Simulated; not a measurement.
# MgS: single points about a listed cell, part 2 of 2

A set of self-consistent runs on MgS under further strains and shifts, swapped elements, distortions that keep the symmetry, to map its energy surface near the listed cell.

DFT PBE, scalar-relativistic, plane waves, PAW.

**9. Changed: symmetry.detect false, mp_grid.shift [0.5, 0.5, 0.5], n_extra_bands 32**

File input.yaml:

```yaml
crystal:
  lattice:
    - [0.0, 2.542228314, 2.542228314]
    - [2.542228314, 0.0, 2.542228314]
    - [2.542228314, 2.542228314, 0.0]
  atoms:
    - { symbol: Mg, position: [0.0, 0.0, 0.0] }
    - { symbol: S, position: [0.5, 0.5, 0.5] }
  symmetry: { detect: false }
basis:
  ecutwfc: 420
kpoints:
  mp_grid: { grid: [8, 8, 8], shift: [0.5, 0.5, 0.5] }
hamiltonian:
  xc: pbe
scf:
  occupations: { method: gaussian, width: 0.02 }
  n_extra_bands: 32
output:
  forces: true
  eigenvalues: true
  stress: true
```

Run with:

```console
$ dft run input.yaml --threads 1 --pin off --max-ram 1331MiB --backend cpu --events-out ev --progress --plain --runs-dir out
```

The program printed:

```text
Warning: RAYON_NUM_THREADS=1 ignored (pool sized by the plan → 1); use --threads N
scf.n_extra_bands = 32 over 8 filled bands (N_el = 16.0): the run solves 40 bands
Engine: dft, x86_64-unknown-linux-gnu
Pseudopotentials: kind: paw
Pseudopotential: Mg, paw, valence charge 10, recommended cutoff 420 eV (normal), Mg.paw
Pseudopotential: S, paw, valence charge 6, recommended cutoff 420 eV (normal), S.paw
Functional definition: PBE
  parameter kappa = 0.804
  parameter beta = 0.06672455060314922
  exchange = pbe_x(kappa = kappa, mu = beta*pi^2/3)
  correlation = pbe_c(beta = beta)
Crystal: 2 atoms, lattice volume = 32.860 Å³
Basis set: ecut = 420 eV, 645 PW (Γ), exchange–correlation on 50×50×50 points (8 copies of the dense FFT grid, shifted against one another)
Bands: 40, of which v1, the nominal top of the filled ones, is band 8 counted from 1 (7 counted from 0)
Symmetry: 1 space group operations
k-points: 256 of 512 (time reversal used)
Non-local potential: Mg, projectors of the file, l = 0: 3, l = 1: 2, l = 2: 1
Non-local potential: S, projectors of the file, l = 0: 2, l = 1: 2, l = 2: 2
PAW form: soft (Blöchl's): semilocal exchange-correlation on the pseudo side does not see the compensation charge
PAW one-centre angular grid: Mg, 110 points (default); XC on 64 Gauss nodes
PAW one-centre angular grid: S, 110 points (default); XC on 64 Gauss nodes
Initial density: superposition of atomic densities (neutral atoms: chi_scale 0, normalization atom), corrected by the library's trained network
Initial wavefunctions: pseudopotential atomic-orbital guess
Functional: x = pbe(κ = 0.804, μ = 0.2195149727645171), c = pbe(β = 0.06672455060314922)
SCF iter   1: F=—  HF=-2828.686408 eV  |F-HF|=—  |Δ(HF+E_count)|=         —  Δρ=8.91e-4  dr2=3.21e-4  ethr=1.77e-3  ⟨swp⟩=6.3  Hψ=45246  notcnv=0  defer=3699
preconditioner: auto → none  [insulator: Δε(μ)=3.136 eV  Ē_g=32.763 eV  σ=0.020 eV  W_gap=1.00  n_scr=8 (ndim 8)  ℏωp=18.3 eV  f_vac=0.000  D(μ)=0.00/eV (n_scr^D=0)  ε∞_Penn≈1.3]
SCF iter   2: F=—  HF=-2828.686661 eV  |F-HF|=—  |Δ(HF+E_count)|=   2.53e-4  Δρ=1.25e-3  dr2=8.13e-4  ethr=2.01e-6  ⟨swp⟩=2.5  Hψ=14654  notcnv=0  defer=6321
SCF iter   3: F=—  HF=-2828.686484 eV  |F-HF|=—  |Δ(HF+E_count)|=   1.77e-4  Δρ=7.69e-4  dr2=3.00e-4  ethr=2.01e-6  ⟨swp⟩=2.1  Hψ=4055  notcnv=0  defer=6321
SCF iter   4: F=—  HF=-2828.686426 eV  |F-HF|=—  |Δ(HF+E_count)|=   5.80e-5  Δρ=4.90e-4  dr2=1.07e-4  ethr=1.87e-6  ⟨swp⟩=1.0  Hψ=3469  notcnv=0  defer=6321
SCF iter   5: F=—  HF=-2828.686416 eV  |F-HF|=—  |Δ(HF+E_count)|=   1.00e-5  Δρ=3.55e-4  dr2=4.46e-5  ethr=6.69e-7  ⟨swp⟩=2.0  Hψ=4489  notcnv=0  defer=6321
SCF iter   6: F=—  HF=-2828.686624 eV  |F-HF|=—  |Δ(HF+E_count)|=   2.08e-4  Δρ=1.04e-3  dr2=5.55e-4  ethr=2.79e-7  ⟨swp⟩=2.0  Hψ=4493  notcnv=0  defer=6321
SCF iter   7: F=—  HF=-2828.686494 eV  |F-HF|=—  |Δ(HF+E_count)|=   1.30e-4  Δρ=6.05e-4  dr2=1.90e-4  ethr=2.79e-7  ⟨swp⟩=2.0  Hψ=4492  notcnv=0  defer=6321
SCF iter   8: F=—  HF=-2828.686439 eV  |F-HF|=—  |Δ(HF+E_count)|=   5.51e-5  Δρ=2.41e-4  dr2=3.00e-5  ethr=2.79e-7  ⟨swp⟩=2.0  Hψ=4470  notcnv=0  defer=6321
SCF iter   9: F=—  HF=-2828.686431 eV  |F-HF|=—  |Δ(HF+E_count)|=   7.58e-6  Δρ=1.22e-4  dr2=7.79e-6  ethr=1.88e-7  ⟨swp⟩=1.0  Hψ=3469  notcnv=0  defer=6321
SCF iter  10: F=-2828.686429 eV  HF=-2828.686429 eV  |F-HF|=3.89e-9  |Δ(HF+E_count)|=   2.54e-6  Δρ=4.24e-6  dr2=7.55e-9  ethr=6.25e-10  ⟨swp⟩=12.5  Hψ=67664  notcnv=0
SCF 1 converged in 10 iterations: F = -2828.686429 eV  dr2 = 7.55e-9
SCF converged after 10 iterations
Free energy (F): -2828.686429 eV
Harris-Foulkes:  -2828.686429 eV  (|F-HF|=3.89e-9)
Internal energy: -2828.686429 eV  (E = F + TS)
E sigma→0 (E₀):  -2828.686429 eV
Fermi energy:    8.762269 eV
--- Per-component energies (eV) ---
  E_band       = -319.033174
  E_kinetic    = 187.156378
  E_local      = -1631.105134  (includes V_loc(G=0)·N_el)
  E_nonlocal   = 123.521939
  E_hartree    = 581.303429
  E_xc         = -128.568660
  E_vxc        = -128.138713  (∫ρ·V_xc dr)
  E_paw        = -892.858130  (= ΣΔE_a)
  E_vpaw       = -33.073754  (= ΣTr[D̂ρ^β])
  E_aug_tail   = 0.000001  (compensation charges beyond the density's cutoff)
  E_ewald      = -1068.136252
  E_smearing   = -0.000000  (= −TS)
  E_closure    = -0.000000  (closes the sum)
  Σ components = -2828.686429   (vs F -2828.686429, Δ=0.00e0)
--- Forces (eV/Å), atoms counted from 1 ---
  atom   1  Mg     0.00000003     0.00000005    -0.00000000
  atom   2  S     -0.00000004    -0.00000005    -0.00000001
  max |Σ_I F_I| component: 7.31e-9 eV/Å
--- Stress (GPa, compression-positive) ---
        7.427079      -0.003824      -0.003824
       -0.003824       7.427079      -0.003823
       -0.003824      -0.003823       7.427079
  P = ⅓ Tr σ = 7.4271 GPa (74.271 kbar)
--- Band table (eV; the first three rows and the last of 256) ---
  k-point 0: bands = ["-67.3589", "-34.1109", "-34.1105", "-34.1105", "-5.8154", "6.8981", "7.1902", "7.1902", "11.7731", "14.9677", "15.1710", "15.1710", "17.3429", "17.3429", "20.2631", "21.0183", "21.4583", "21.4583", "29.6989", "33.4677", "33.5106", "33.5106", "38.2744", "38.2744", "40.0109", "40.3470", "40.3470", "42.8232", "42.8232", "43.3113", "45.5741", "45.5741", "49.6599", "49.8805", "49.8805", "52.8780", "56.3024", "56.3024", "56.4049", "58.5263"]
  k-point 1: bands = ["-67.3588", "-34.1124", "-34.1110", "-34.1106", "-5.5932", "5.7480", "6.8226", "7.1351", "12.5981", "14.6268", "15.4379", "15.5990", "16.3774", "17.4153", "20.7060", "21.9218", "22.4363", "23.4100", "30.3290", "31.3942", "32.4234", "32.5095", "36.2783", "37.6550", "39.9152", "41.3635", "41.6198", "41.7202", "42.1641", "44.3340", "47.1868", "47.7226", "48.0648", "49.1429", "49.6324", "53.4087", "54.2547", "54.4045", "55.7501", "55.8633"]
  k-point 2: bands = ["-67.3586", "-34.1157", "-34.1116", "-34.1110", "-5.0994", "3.9456", "6.4978", "6.8919", "12.5918", "14.9098", "14.9202", "15.9442", "17.2717", "18.7580", "19.8558", "24.5854", "25.6835", "26.1865", "27.5154", "29.4243", "29.4822", "33.4528", "35.1455", "37.0000", "39.2327", "40.1574", "41.3875", "42.4816", "42.9802", "44.7295", "44.8828", "46.3356", "46.9435", "49.1898", "50.5492", "51.7652", "52.6220", "53.4053", "54.1710", "54.8868"]
  k-point 255: bands = ["-67.3584", "-34.1196", "-34.1119", "-34.1118", "-4.3463", "2.0825", "6.3455", "6.4897", "12.0979", "13.9636", "14.3426", "18.2992", "19.4777", "21.4472", "21.6394", "23.3042", "23.4566", "25.6515", "30.2010", "30.9617", "31.8354", "32.1929", "32.9333", "35.5050", "39.0127", "39.0849", "39.6778", "40.8038", "43.2686", "43.4170", "44.1141", "44.7390", "46.4566", "47.1010", "47.9532", "47.9847", "49.8525", "54.3726", "55.0154", "56.1676"]
```

Run time: 42 s. Hardware: 1 thread of an x86-64 CPU, shared host; peak memory 0.58 GiB.

| run | ending | energy change | pressure (GPa) | gap (eV) | force (eV/Å) | cycles | time |
| --- | --- | --- | --- | --- | --- | --- | --- |
| step 8 | converged | 0 | 7.4 | 2.93 | 0.00 | 6 | 3 s |
| variant | converged | -0.1 meV/atom | 7.4 | 3.14 | 0.00 | 10 | 42 s |

Changing the use of symmetry, k-point mesh and band count moves the energy by -0.1 meV/atom, and the gap on the mesh goes from 2.93 to 3.14 eV. The energy is not variational in the mesh, so the sign tells nothing. A gap read on a mesh depends on which points the mesh holds, and a coarse mesh shifts the density too. Cost: 10 SCF cycles against 6, 42 s against 3 s.

**10. A change within the space group**

What differs from the listed cell: strain xx, yy, zz, yz, xz, xy = -1.2, -1.2, -1.2, +0.0, +0.0, +0.0 %.

File input.yaml:

```yaml
crystal:
  lattice:
    - [0.0, 2.5698838535, 2.5698838535]
    - [2.5698838535, 0.0, 2.5698838535]
    - [2.5698838535, 2.5698838535, 0.0]
  atoms:
    - { symbol: Mg, position: [0.0, 0.0, 0.0] }
    - { symbol: S, position: [0.5, 0.5, 0.5] }
basis:
  ecutwfc: 420
kpoints:
  mp_grid: { grid: [8, 8, 8] }
hamiltonian:
  xc: pbe
scf:
  occupations: { method: gaussian, width: 0.02 }
output:
  forces: true
  stress: true
  eigenvalues: true
  populations: true
```

Run with:

```console
$ dft run input.yaml --threads 1 --pin off --max-ram 1331MiB --backend cpu --events-out ev --progress --plain --runs-dir out
```

The program printed (excerpt; [...] marks lines left out):

```text
Warning: RAYON_NUM_THREADS=1 ignored (pool sized by the plan → 1); use --threads N
[...]
Pseudopotentials: kind: paw
Pseudopotential: Mg, paw, valence charge 10, recommended cutoff 420 eV (normal), Mg.paw
Pseudopotential: S, paw, valence charge 6, recommended cutoff 420 eV (normal), S.paw
Functional definition: PBE
[...]
Crystal: 2 atoms, lattice volume = 33.945 Å³
Basis set: ecut = 420 eV, 645 PW (Γ), exchange–correlation on 50×50×50 points (8 copies of the dense FFT grid, shifted against one another)
Bands: 12, of which v1, the nominal top of the filled ones, is band 8 counted from 1 (7 counted from 0)
Symmetry: 48 space group operations
Space group: Fm-3m (ITA 225), of the structure as read, at distance tolerance 3.2e-5 Å
k-points: 29 of 512
[...]
SCF iter   1: F=—  HF=-2828.725857 eV  |F-HF|=—  |Δ(HF+E_count)|=         —  Δρ=4.75e-4  dr2=4.89e-5  ethr=1.77e-3  ⟨swp⟩=7.2  Hψ=2175  notcnv=0
[...]
SCF iter   6: F=-2828.725531 eV  HF=-2828.725531 eV  |F-HF|=4.14e-8  |Δ(HF+E_count)|=   2.46e-7  Δρ=1.03e-5  dr2=5.63e-8  ethr=6.25e-10  ⟨swp⟩=3.3  Hψ=1242  notcnv=0
[...]
SCF converged after 6 iterations
Free energy (F): -2828.725531 eV
[...]
E sigma→0 (E₀):  -2828.725531 eV
Fermi energy:    8.257403 eV
[...]
--- Forces (eV/Å), atoms counted from 1 ---
  atom   1  Mg    -0.00000000     0.00000000    -0.00000000
  atom   2  S      0.00000000    -0.00000000    -0.00000000
[...]
--- Stress (GPa, compression-positive) ---
        4.285579       0.000000       0.000000
        0.000000       4.285579       0.000000
        0.000000       0.000000       4.285579
  P = ⅓ Tr σ = 4.2856 GPa (42.856 kbar)
--- Band table (eV; the first three rows and the last of 29) ---
  k-point 0: bands = ["-67.8183", "-34.5699", "-34.5699", "-34.5699", "-6.0571", "6.8237", "6.8237", "6.8237", "10.8429", "14.7140", "14.7140", "14.7140"]
[...]
--- Löwdin populations: 2 sites ---
  site symbol       q [e]
     0     Mg      8.5498
     1      S      7.3041
  spilling = 0.009134 (of n_electrons = 16.000000)
```

Wall time 3.9 s (1 thread of an x86-64 CPU, shared host); peak memory 0.3 GiB.

By site:

| atom | Löwdin electrons |
| --- | --- |
| Mg1 | 8.55 |
| S2 | 7.30 |

**11. Changed: xc revpbe, occupations.method methfessel_paxton, occupations.width 0.01, ecutwfc left out**

File input.yaml:

```yaml
crystal:
  lattice:
    - [0.0, 2.5698838535, 2.5698838535]
    - [2.5698838535, 0.0, 2.5698838535]
    - [2.5698838535, 2.5698838535, 0.0]
  atoms:
    - { symbol: Mg, position: [0.0, 0.0, 0.0] }
    - { symbol: S, position: [0.5, 0.5, 0.5] }
kpoints:
  mp_grid: { grid: [8, 8, 8] }
hamiltonian:
  xc: revpbe
scf:
  occupations: { method: methfessel_paxton, width: 0.01 }
output:
  forces: true
  eigenvalues: true
  stress: true
```

Run with:

```console
$ dft run input.yaml --threads 1 --pin off --max-ram 1331MiB --backend cpu --events-out ev --progress --plain --runs-dir out
```

The program printed (excerpt; [...] marks lines left out):

```text
Warning: RAYON_NUM_THREADS=1 ignored (pool sized by the plan → 1); use --threads N
[...]
Pseudopotentials: kind: paw
Pseudopotential: Mg, paw, valence charge 10, recommended cutoff 420 eV (normal), Mg.paw
Pseudopotential: S, paw, valence charge 6, recommended cutoff 420 eV (normal), S.paw
Functional definition: revPBE
[...]
Crystal: 2 atoms, lattice volume = 33.945 Å³
Basis set: ecut = 420 eV, 645 PW (Γ), exchange–correlation on 50×50×50 points (8 copies of the dense FFT grid, shifted against one another)
Bands: 12, of which v1, the nominal top of the filled ones, is band 8 counted from 1 (7 counted from 0)
Symmetry: 48 space group operations
Space group: Fm-3m (ITA 225), of the structure as read, at distance tolerance 3.2e-5 Å
k-points: 29 of 512
[...]
SCF iter   1: F=—  HF=-2833.188311 eV  |F-HF|=—  |Δ(HF+E_count)|=         —  Δρ=2.29e-3  dr2=9.57e-4  ethr=1.77e-3  ⟨swp⟩=7.3  Hψ=2204  notcnv=0
[...]
Free energy (F): -2833.187858 eV
[...]
E sigma→0 (E₀):  -2833.187858 eV
Fermi energy:    8.394313 eV
Step filling:    the computed levels leave a gap of 2.9944 eV = 299.4 smearing widths at the electron count; against every level under it full and every level over it empty, smearing changes F+E_penalty+E_count by +0.00e0 meV and its σ→0 estimate by +0.00e0 meV
[...]
--- Forces (eV/Å), atoms counted from 1 ---
  atom   1  Mg    -0.00000000     0.00000000     0.00000000
  atom   2  S      0.00000000    -0.00000000    -0.00000000
[...]
--- Stress (GPa, compression-positive) ---
        6.133553      -0.000000      -0.000000
       -0.000000       6.133553       0.000000
        0.000000      -0.000000       6.133553
  P = ⅓ Tr σ = 6.1336 GPa (61.336 kbar)
--- Band table (eV; the first three rows and the last of 29) ---
  k-point 0: bands = ["-67.8681", "-34.4800", "-34.4800", "-34.4800", "-5.9730", "6.8971", "6.8971", "6.8971", "11.0457", "14.8301", "14.8301", "14.8301"]
[...]
```

Run time: 2.9 s. Hardware: 1 thread of an x86-64 CPU, shared host; peak memory 0.29 GiB.

| run | ending | energy change | pressure (GPa) | gap (eV) | force (eV/Å) | cycles | time |
| --- | --- | --- | --- | --- | --- | --- | --- |
| step 10 | converged | - | 4.3 | 2.87 | 0.00 | 6 | 3.9 s |
| variant | converged | not comparable | 6.1 | 2.99 | 0.00 | 5 | 2.9 s |

Total energies don't compare across a change of functional; the pressure goes from 4.3 to 6.1 GPa and the gap on the mesh goes from 2.87 to 2.99 eV. The smearing changed too.

**12. All points side by side**

What follows sums up all 2 parts.

| step | case | energy (meV/atom) | pressure (GPa) | largest force (eV/Å) | gap on the mesh (eV) |
| --- | --- | --- | --- | --- | --- |
| 3 | one element swapped, cell strained: Mg → Ca | n/a | -4.7 | 0.00 | 2.57 |
| 4 | a change within a subgroup | +0.0 | 0.6 | 1.18 | 2.62 |
| 8 | a distortion that keeps the symmetry | -130.0 | 7.4 | 0.00 | 2.93 |
| 10 | a change within the space group | -149.7 | 4.3 | 0.00 | 2.87 |

Energies are counted from step 4, with the smearing taken to zero. Other atoms or functionals have another zero of energy (n/a). 

Among the distorted cells of the listed formula and level the largest force, 1.18 eV/Å, comes in step 4, shared by 2 atoms. Among the distorted cells of the listed formula and level the gap runs from 2.62 eV to 2.93 eV.

The gaps are Kohn-Sham values of a semilocal functional, not quasiparticle or optical gaps. Such gaps usually fall short of the measured ones.
